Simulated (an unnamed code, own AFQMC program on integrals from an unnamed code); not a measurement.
# The tantalum atom (quartet): AFQMC on the coupled-cluster ladder, def2-TZVPP

How near does AFQMC come to the top of the ladder for the tantalum atom (quartet)?

Method: def2-TZVPP, frozen cores; program: unnamed code, Gaussian basis, and an in-house AFQMC program on its integrals; all values are calculated.

The runs, in order: Full CI; CCSD(T) on UHF; PBE (unrestricted); r2SCAN (unrestricted); PBE0 (unrestricted); B3LYP (unrestricted); wB97M-V (unrestricted); B2PLYP (unrestricted); Full CI; Full CI (sextet); CCSDT(Q) on UHF; Phaseless AFQMC, CISD trial on UHF; Phaseless AFQMC, single-determinant trial on UHF.

1 further run of the same task is left out (it didn't finish).

**1. The atom**

A free atom, in its lowest state of this spin that the program finds. No spin-orbit coupling is included. Elements past krypton take def2 core potentials.

1 atom, charge 0, spin multiplicity 4.

**2. Full CI**

Contents of in.yaml:

```yaml
crystal:
  periodic: [false, false, false]
  atoms:
    - {symbol: Ta, position_ang: [0.000000, 0.000000, 0.000000]}
basis:
  gaussian: {orbitals: def2-TZVPP}
magnetization: {spin_polarized: false, initial_magnetization: 3}
correlation: {method: fci, electrons: outside_noble_gas}
```

On the command line:

```bash
> dft run in.yaml --threads 1 --pin off --events-out ev --progress --plain --max-ram 24576MiB --backend cuda --devices 0, --max-vram 18GiB
```

The program printed (excerpt; [...] marks lines left out):

```text
Functional definition: HF
  name "HF"
  cite "Fock, Z. Phys. 61, 126 (1930) doi:10.1007/BF01340294"
  parent pbe
[...]
601 factors; integrals over basis functions are off by at most 8.4e-6 eV
[...]
mean field -1531.59351627 eV, -56.2850235714 hartree, gradient 1.9e-6 eV, S^2 3.750000; 16 other end points of the search recorded, 0 dependent functions left out
[...]
determinant -1531.59351627 eV, -56.2850235714 hartree, with singles and doubles -1533.95030536 eV, -56.3716339732 hartree
determinant -1531.42073417 eV, -56.2786739466 hartree, with singles and doubles -1533.83059259 eV, -56.3672346099 hartree
determinant -1530.83694707 eV, -56.2572201662 hartree, with singles and doubles -1533.39180201 eV, -56.3511093536 hartree
determinant -1531.59351627 eV, -56.2850235714 hartree, with singles and doubles -1533.88203830 eV, -56.3691252050 hartree
determinant -1531.42073417 eV, -56.2786739466 hartree, with singles and doubles -1533.77731027 eV, -56.3652765208 hartree
4 core orbitals not correlated: weight in the atoms' cores, before any rotation towards them, 1.000 or more for the frozen orbitals, at most 0.000 for the correlated occupied ones
reference -1531.59351627 eV, -56.2850235714 hartree; 4, 1 occupied and 48, 51 virtual orbitals, 601 factors
state -1534.06229759 eV, -56.3757496117 hartree
Total energy: -1534.06229759 eV, -56.3757496117 hartree
```

Run time: 31 s. Hardware: 1 × NVIDIA H100 80GB HBM3 with 1 thread of AMD EPYC 7R13 (Zen 3), shared host; peak host memory 1.1 GiB.

From the report: 1,760,563 determinants, symmetry B2g.

**3. CCSD(T) on UHF**

Contents of in.yaml:

```yaml
crystal:
  periodic: [false, false, false]
  atoms:
    - {symbol: Ta, position_ang: [0.000000, 0.000000, 0.000000]}
basis:
  gaussian: {orbitals: def2-TZVPP}
magnetization: {spin_polarized: true, initial_magnetization: 3}
correlation: {method: ccsd_t, electrons: outside_noble_gas, hamiltonian_folder: ham}
```

Launched as before.

The program printed (excerpt; [...] marks lines left out):

```text
Functional definition: HF
  name "HF"
  cite "Fock, Z. Phys. 61, 126 (1930) doi:10.1007/BF01340294"
  parent pbe
[...]
353 factors; integrals over basis functions are off by at most 2.6e-4 eV
[...]
mean field -1531.79783490 eV, -56.2925321427 hartree, gradient 1.6e-6 eV, S^2 3.776595; 22 other end points of the search recorded, 0 dependent functions left out
determinant -1531.79783490 eV, -56.2925321427 hartree, with singles and doubles -1534.06206653 eV, -56.3757411202 hartree
determinant -1531.60946111 eV, -56.2856095337 hartree, with singles and doubles -1533.94329565 eV, -56.3713763711 hartree
determinant -1529.91088116 eV, -56.2231878719 hartree, with singles and doubles -1532.26869988 eV, -56.3098361116 hartree
determinant -1529.88876985 eV, -56.2223752963 hartree, with singles and doubles -1531.96388666 eV, -56.2986344323 hartree
[...]
determinant -1529.61580493 eV, -56.2123440205 hartree, with singles and doubles -1531.30163571 eV, -56.2742971588 hartree
determinant -1529.47089568 eV, -56.2070187037 hartree, with singles and doubles -1531.27175637 eV, -56.2731991132 hartree
determinant -1531.79783490 eV, -56.2925321427 hartree, with singles and doubles -1534.00540822 eV, -56.3736589659 hartree
determinant -1531.60946111 eV, -56.2856095337 hartree, with singles and doubles -1533.88945289 eV, -56.3693976861 hartree
4 core orbitals not correlated: weight in the atoms' cores, before any rotation towards them, 0.999 or more for the frozen orbitals, at most 0.000 for the correlated occupied ones
reference -1531.79783490 eV, -56.2925321427 hartree; 4, 1 occupied and 48, 51 virtual orbitals, 353 factors
second order -1.84370556 eV of doubles, -0.00000000 eV of singles
cycle   1  -2.20757289 eV  change    4.3e-7 eV  update   6.2e-6
perturbative correction -0.12082548 eV, -0.0044402544 hartree
Total energy: -1534.12623327 eV, -56.3780992044 hartree
```

Wall time 9 s (1 × NVIDIA H100 80GB HBM3 with 1 thread of AMD EPYC 7R13 (Zen 3), shared host); peak host memory 0.84 GiB.

From the report: ⟨S²⟩ of the determinant 3.777 (pure quartet: 3.75); correlation -2.3284 eV; T1 0.024; largest double amplitude 0.10.

This run also writes the integrals to the folder ham.

**4. PBE (unrestricted)**

Contents of in.yaml:

```yaml
crystal:
  periodic: [false, false, false]
  atoms:
    - {symbol: Ta, position_ang: [0.000000, 0.000000, 0.000000]}
basis:
  gaussian: {orbitals: def2-TZVPP}
magnetization: {spin_polarized: true, initial_magnetization: 3}
hamiltonian: {xc: {name: PBE}}
output: {orbitals: {seedname: orbitals}}
```

On the command line:

```bash
> dft run in.yaml --threads 1 --pin off --events-out ev --progress --plain --max-ram 8192MiB --backend cpu
```

The program printed (excerpt; [...] marks lines left out):

```text
Functional definition: PBE
  name "PBE"
  cite "Perdew, Burke & Ernzerhof, Phys. Rev. Lett. 77, 3865 (1996) doi:10.1103/PhysRevLett.77.3865"
  parent pbe
[...]
337 factors; their error is unknown
[...]
mean field -1547.18001768 eV, -56.8578169334 hartree, gradient 8.9e-6 eV, S^2 3.756245; 23 other end points of the search recorded, 0 dependent functions left out
reference -1547.18004218 eV, -56.8578178337 hartree; 8, 5 occupied and 48, 51 virtual orbitals, 337 factors
Total energy: -1547.18004218 eV, -56.8578178337 hartree
```

Run time: 15 s. Hardware: 1 thread of AMD EPYC 7R13 (Zen 3), shared host; peak memory 0.72 GiB.

From the report: ⟨S²⟩ of the determinant 3.756 (pure quartet: 3.75).

**5. r2SCAN (unrestricted)**

Changes to in.yaml since step 4:

```diff
@@ -7,3 +7,2 @@
 magnetization: {spin_polarized: true, initial_magnetization: 3}
-hamiltonian: {xc: {name: PBE}}
-output: {orbitals: {seedname: orbitals}}
+hamiltonian: {xc: {name: r2SCAN}}
```

Launched as before.

The program printed (excerpt; [...] marks lines left out):

```text
Functional definition: r2SCAN
  name "r2SCAN"
  cite "Furness, Kaplan, Ning, Perdew & Sun, J. Phys. Chem. Lett. 11, 8208 (2020) doi:10.1021/acs.jpclett.0c02405"
  cite "Furness, Kaplan, Ning, Perdew & Sun, J. Phys. Chem. Lett. 11, 9248 (2020) doi:10.1021/acs.jpclett.0c03077"
  parent r2scan
[...]
337 factors; their error is unknown
[...]
mean field -1547.23818147 eV, -56.8599544133 hartree, gradient 9.6e-6 eV, S^2 3.775176; 12 other end points of the search recorded, 0 dependent functions left out
reference -1547.23820029 eV, -56.8599551050 hartree; 8, 5 occupied and 48, 51 virtual orbitals, 337 factors
Total energy: -1547.23820029 eV, -56.8599551050 hartree
```

It took 21 s on 1 thread of AMD EPYC 7R13 (Zen 3), shared host; peak memory 0.72 GiB.

From the report: ⟨S²⟩ of the determinant 3.775 (pure quartet: 3.75).

**6. PBE0 (unrestricted)**

Changes to in.yaml since step 5:

```diff
@@ -7,2 +7,3 @@
 magnetization: {spin_polarized: true, initial_magnetization: 3}
-hamiltonian: {xc: {name: r2SCAN}}
+hamiltonian: {xc: {name: PBE0}}
+output: {orbitals: {seedname: orbitals}}
```

The command is unchanged.

The program printed:

```text
Functional definition: PBE0
  name "PBE0"
  cite "Adamo & Barone, J. Chem. Phys. 110, 6158 (1999) doi:10.1063/1.478522"
  cite "Perdew, Burke & Ernzerhof, Phys. Rev. Lett. 77, 3865 (1996) doi:10.1103/PhysRevLett.77.3865"
  parent pbe
  parameter a = 0.25
  parameter kappa = 0.804
  parameter beta = 0.06672455060314922
  exchange = (1 - a)*pbe_x(kappa = kappa, mu = beta*pi^2/3) + a*exact_x
  correlation = pbe_c(beta = beta)
408 factors; their error is unknown
mean field evaluation 1: about -1545.9419 eV, gradient 5.9e0 eV
mean field evaluation 2: about -1546.1309 eV, gradient 2.7e0 eV
mean field evaluation 4: about -1546.1988 eV, gradient 3.9e-1 eV
mean field evaluation 8: about -1546.2389 eV, gradient 9.6e-2 eV
mean field evaluation 16: about -1546.2385 eV, gradient 2.4e-3 eV
mean field evaluation 32: about -1546.1231 eV, gradient 4.5e-1 eV
mean field -1546.23853658 eV, -56.8232181413 hartree, gradient 1.2e-5 eV, S^2 3.757871; 5 other end points of the search recorded, 0 dependent functions left out
reference -1546.23855467 eV, -56.8232188060 hartree; 8, 5 occupied and 48, 51 virtual orbitals, 408 factors
Total energy: -1546.23855467 eV, -56.8232188060 hartree
```

Wall time 2.3 s (1 thread of AMD EPYC 7R13 (Zen 3), shared host); peak memory 0.72 GiB.

From the report: ⟨S²⟩ of the determinant 3.758 (pure quartet: 3.75).

**7. B3LYP (unrestricted)**

Changes to in.yaml since step 6:

```diff
@@ -7,3 +7,2 @@
 magnetization: {spin_polarized: true, initial_magnetization: 3}
-hamiltonian: {xc: {name: PBE0}}
-output: {orbitals: {seedname: orbitals}}
+hamiltonian: {xc: {name: B3LYP}}
```

Same command.

The program printed (excerpt; [...] marks lines left out):

```text
Functional definition: B3LYP
  name "B3LYP"
  cite "Stephens, Devlin, Chabalowski & Frisch, J. Phys. Chem. 98, 11623 (1994) doi:10.1021/j100096a001"
  cite "Becke, Phys. Rev. A 38, 3098 (1988) doi:10.1103/PhysRevA.38.3098"
  cite "Lee, Yang & Parr, Phys. Rev. B 37, 785 (1988) doi:10.1103/PhysRevB.37.785"
  cite "Vosko, Wilk & Nusair, Can. J. Phys. 58, 1200 (1980) doi:10.1139/p80-159"
[...]
374 factors; their error is unknown
[...]
mean field -1547.32056589 eV, -56.8629819848 hartree, gradient 1.3e-5 eV, S^2 3.755849; 6 other end points of the search recorded, 0 dependent functions left out
reference -1547.32070585 eV, -56.8629871282 hartree; 8, 5 occupied and 48, 51 virtual orbitals, 374 factors
Total energy: -1547.32070585 eV, -56.8629871282 hartree
```

Wall time 1.9 s (1 thread of AMD EPYC 7R13 (Zen 3), shared host); peak memory 0.72 GiB.

From the report: ⟨S²⟩ of the determinant 3.756 (pure quartet: 3.75).

**8. wB97M-V (unrestricted)**

Changes to in.yaml since step 7:

```diff
@@ -7,2 +7,3 @@
 magnetization: {spin_polarized: true, initial_magnetization: 3}
-hamiltonian: {xc: {name: B3LYP}}
+hamiltonian: {xc: {name: wB97M-V}}
+output: {orbitals: {seedname: orbitals}}
```

Same command.

The program printed (excerpt; [...] marks lines left out):

```text
Functional definition: wB97M-V
  name "wB97M-V"
  cite "Mardirossian & Head-Gordon, J. Chem. Phys. 144, 214110 (2016) doi:10.1063/1.4952647"
  cite "Becke, J. Chem. Phys. 107, 8554 (1997) doi:10.1063/1.475007"
  cite "Vydrov & Van Voorhis, J. Chem. Phys. 133, 244103 (2010) doi:10.1063/1.3521275"
  # Of w^i u^j: cxij and so on, Table III.
[...]
  gx(w, u) = 1 - cx + cx01*u + cx10*w
  gss(w, u) = css00 + css04*u^4 + css10*w + css20*w^2 + css43*w^4*u^3
  gos(w, u) = cos00 + cos10*w + (cos20 + cos21*u)*w^2 + (cos60 + cos61*u)*w^6
[...]
      + integral(e_c_pw_mod_opposite_spin*gos(b97_w_opposite, b97_u_opposite)) + vv10(b, c)
346 factors; their error is unknown
80 factors; integrals over basis functions are off by at most 7.0e-5 eV
[...]
mean field -1544.41562902 eV, -56.7562275241 hartree, gradient 7.0e-6 eV, S^2 3.756421; 8 other end points of the search recorded, 0 dependent functions left out
reference -1544.41565724 eV, -56.7562285610 hartree; 8, 5 occupied and 48, 51 virtual orbitals, 346 factors
Total energy: -1544.41565724 eV, -56.7562285610 hartree
```

Run time: 19 s. Hardware: 1 thread of AMD EPYC 7R13 (Zen 3), shared host; peak memory 0.72 GiB.

From the report: ⟨S²⟩ of the determinant 3.756 (pure quartet: 3.75).

**9. B2PLYP (unrestricted)**

Changes to in.yaml since step 8:

```diff
@@ -7,3 +7,3 @@
 magnetization: {spin_polarized: true, initial_magnetization: 3}
-hamiltonian: {xc: {name: wB97M-V}}
-output: {orbitals: {seedname: orbitals}}
+hamiltonian: {xc: {name: B2PLYP}}
+correlation: {electrons: outside_noble_gas}
```

Same command.

The program printed (excerpt; [...] marks lines left out):

```text
Functional definition: B2PLYP
  name "B2PLYP"
  cite "Grimme, J. Chem. Phys. 124, 034108 (2006) doi:10.1063/1.2148954"
  cite "Becke, Phys. Rev. A 38, 3098 (1988) doi:10.1103/PhysRevA.38.3098"
  cite "Lee, Yang & Parr, Phys. Rev. B 37, 785 (1988) doi:10.1103/PhysRevB.37.785"
[...]
353 factors; integrals over basis functions are off by at most 2.6e-4 eV
[...]
mean field -1541.07302157 eV, -56.6333889657 hartree, gradient 2.3e-6 eV, S^2 3.759927; 6 other end points of the search recorded, 0 dependent functions left out
4 core orbitals not correlated: weight in the atoms' cores, before any rotation towards them, 1.000 or more for the frozen orbitals, at most 0.000 for the correlated occupied ones
reference -1541.07310958 eV, -56.6333922003 hartree; 4, 1 occupied and 48, 51 virtual orbitals, 353 factors
second order -2.40734030 eV of doubles, -0.00000000 eV of singles
Total energy: -1541.72309146 eV, -56.6572785938 hartree
```

It took 3.8 s on 1 thread of AMD EPYC 7R13 (Zen 3), shared host; peak memory 0.72 GiB.

From the report: ⟨S²⟩ of the determinant 3.760 (pure quartet: 3.75).

(Part 1 of 2 ends here.)
